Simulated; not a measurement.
## Molecular dynamics of Mg15Si4Ge4, charge -2

The input (input.yaml):

```yaml
accuracy: low
crystal:
  lattice:
    - [-4.488899, -2.591667, 7.326103]
    - [4.488899, -2.591667, 7.326103]
    - [0.0, 5.183334, 7.326103]
  atoms:
    - { symbol: Mg, position: [0.45234376, 0.29476766, 0.36195677] }
    - { symbol: Mg, position: [0.89462492, 0.82981667, 0.80981085] }
    - { symbol: Mg, position: [0.12235561, 0.12947039, 0.08033401] }
    - { symbol: Mg, position: [0.67364522, 0.58385924, 0.56559924] }
    - { symbol: Si, position: [0.02792639, -0.05497513, -0.05041519] }
    - { symbol: Ge, position: [0.54531911, 0.49305719, 0.45300925] }
    - { symbol: Mg, position: [0.93310603, 0.80452943, 0.31725703] }
    - { symbol: Mg, position: [0.60111903, 0.6715566, 0.08980354] }
    - { symbol: Mg, position: [0.13859641, 0.08456481, 0.56861885] }
    - { symbol: Si, position: [0.59178691, 0.46901583, -0.03606898] }
    - { symbol: Ge, position: [-0.01500092, -0.00371261, 0.46527596] }
    - { symbol: Mg, position: [0.98352095, 0.35681629, 0.78358625] }
    - { symbol: Mg, position: [0.38012508, 0.90518222, 0.30271929] }
    - { symbol: Mg, position: [0.65273589, 0.07242349, 0.6374926] }
    - { symbol: Mg, position: [0.28395647, 0.54544837, -0.01914004] }
    - { symbol: Si, position: [0.54259558, -0.0870953, 0.46915459] }
    - { symbol: Ge, position: [0.04583357, 0.49692446, -0.06718477] }
    - { symbol: Mg, position: [0.40166891, 0.88149493, 0.83314067] }
    - { symbol: Mg, position: [0.94312957, 0.40628575, 0.27176975] }
    - { symbol: Mg, position: [0.20286686, 0.59195465, 0.54337658] }
    - { symbol: Mg, position: [0.67753954, 0.07740977, 0.0712515] }
    - { symbol: Si, position: [0.12142152, 0.42979058, 0.4041421] }
    - { symbol: Ge, position: [0.49104692, 0.03639883, -0.04218413] }
total_charge: -2
basis:
  ecutwfc: 420.0
kpoints:
  mp_grid: { grid: [2, 2, 2] }
hamiltonian:
  xc: pbe
scf:
  occupations: { method: fermi_dirac, width: 0.05 }
  lower_state_search: "off"
md:
  timestep: 2
  n_steps: 320
  ensemble: nvt_langevin
  temperature: 1950.0
  initial_velocities: maxwell_boltzmann
  seed: 480869
  friction: 0.05
```

Launched with:

```bash
$ dft run input.yaml --threads 4 --pin off --max-ram 10240MiB --backend cpu --events-out ev --progress --plain --runs-dir out
```

It goes on from the last frame of an earlier run, with new velocities.

Output, in part (step lines):

```
md step     0: t =     0.00 fs  T =  1865.2 K  F+E_penalty+E_count = -48566.14989446 eV  E_kin = 5.545254 eV  (12 SCF iters)
md step     1: t =     2.00 fs  T =  1824.7 K  F+E_penalty+E_count = -48566.06472044 eV  E_kin = 5.424870 eV  (10 SCF iters)
md step     2: t =     4.00 fs  T =  1842.3 K  F+E_penalty+E_count = -48565.98203890 eV  E_kin = 5.477012 eV  (10 SCF iters)
md step     3: t =     6.00 fs  T =  2176.1 K  F+E_penalty+E_count = -48565.87836744 eV  E_kin = 6.469529 eV  (9 SCF iters)
md step     4: t =     8.00 fs  T =  2492.5 K  F+E_penalty+E_count = -48565.77983639 eV  E_kin = 7.410207 eV  (10 SCF iters)
md step     5: t =    10.00 fs  T =  2558.2 K  F+E_penalty+E_count = -48565.65924165 eV  E_kin = 7.605381 eV  (8 SCF iters)
md step     6: t =    12.00 fs  T =  2933.4 K  F+E_penalty+E_count = -48565.50073649 eV  E_kin = 8.720797 eV  (8 SCF iters)
md step     7: t =    14.00 fs  T =  2972.2 K  F+E_penalty+E_count = -48565.34409240 eV  E_kin = 8.836152 eV  (8 SCF iters)
[... lines left out ...]
md step   320: t =   640.00 fs  T =  2522.0 K  F+E_penalty+E_count = -48561.62990863 eV  E_kin = 7.497845 eV  (8 SCF iters)
```

The steps, from the saved trajectory:

```csv
time (fs),T (K),potential energy less start (eV)
0,1865,0.000
20,2652,1.575
40,1575,2.993
60,2187,2.114
80,1853,2.163
100,1778,2.063
120,1493,1.871
140,1438,1.355
160,2257,2.398
180,1743,3.124
200,1783,2.868
220,2273,2.311
240,1835,3.638
260,2144,3.402
280,2378,3.223
300,2471,5.021
320,2240,4.093
340,1851,2.866
360,1524,2.265
380,1531,2.775
400,1751,3.795
420,1827,4.484
440,1647,3.638
460,2187,3.187
480,2066,3.538
500,1931,4.040
520,1758,5.325
540,2167,3.723
560,2035,4.373
580,2177,4.706
600,2087,5.163
620,1532,5.082
640,2522,4.520
```

All steps were run. A run of 0.64 ps of so small a system gives no equilibrium averages. Limits of this set-up: coarse k mesh, no spin, though dangling bonds at a vacancy may carry it, a small cell, in which the defect meets its images, a typed lattice constant that wasn't relaxed here, low accuracy level, charged cell in a uniform background, uncorrected.

Mean squared displacements from the first frame to the last, about the centre of mass: Mg 1.54 Å², Si 0.79 Å², Ge 0.97 Å².

Last frame:

```xyz
23
Lattice="-4.4889 -2.5917 7.3261 4.4889 -2.5917 7.3261 0.0000 5.1833 7.3261" Properties=species:S:1:pos:R:3
Mg -0.761 -0.013 7.078
Mg -1.486 0.551 16.303
Mg -1.013 0.536 1.864
Mg -1.945 -0.039 13.150
Si -0.924 -0.439 -0.590
Ge -0.231 -1.416 11.510
Mg -0.329 -3.227 14.358
Mg 0.495 -1.726 8.928
Mg -0.958 2.492 5.609
Si -1.979 -2.429 7.768
Ge 0.420 2.396 3.512
Mg -4.161 0.356 15.721
Mg 2.680 -2.434 11.651
Mg -2.100 0.663 9.167
Mg 0.003 -2.897 5.640
Si -2.946 0.984 6.342
Ge 0.712 -1.861 3.293
Mg 1.193 0.942 15.199
Mg -2.430 -2.760 11.881
Mg 2.473 0.579 9.989
Mg -3.967 -2.806 4.321
Si 1.592 0.428 7.580
Ge -2.187 -1.697 2.659
```

Run time: 36 min on 4 threads of Intel(R) Xeon(R) Platinum 8259CL CPU @ 2.50GHz (Skylake/Cascade Lake) (shared host), peak memory 2.1 GiB.
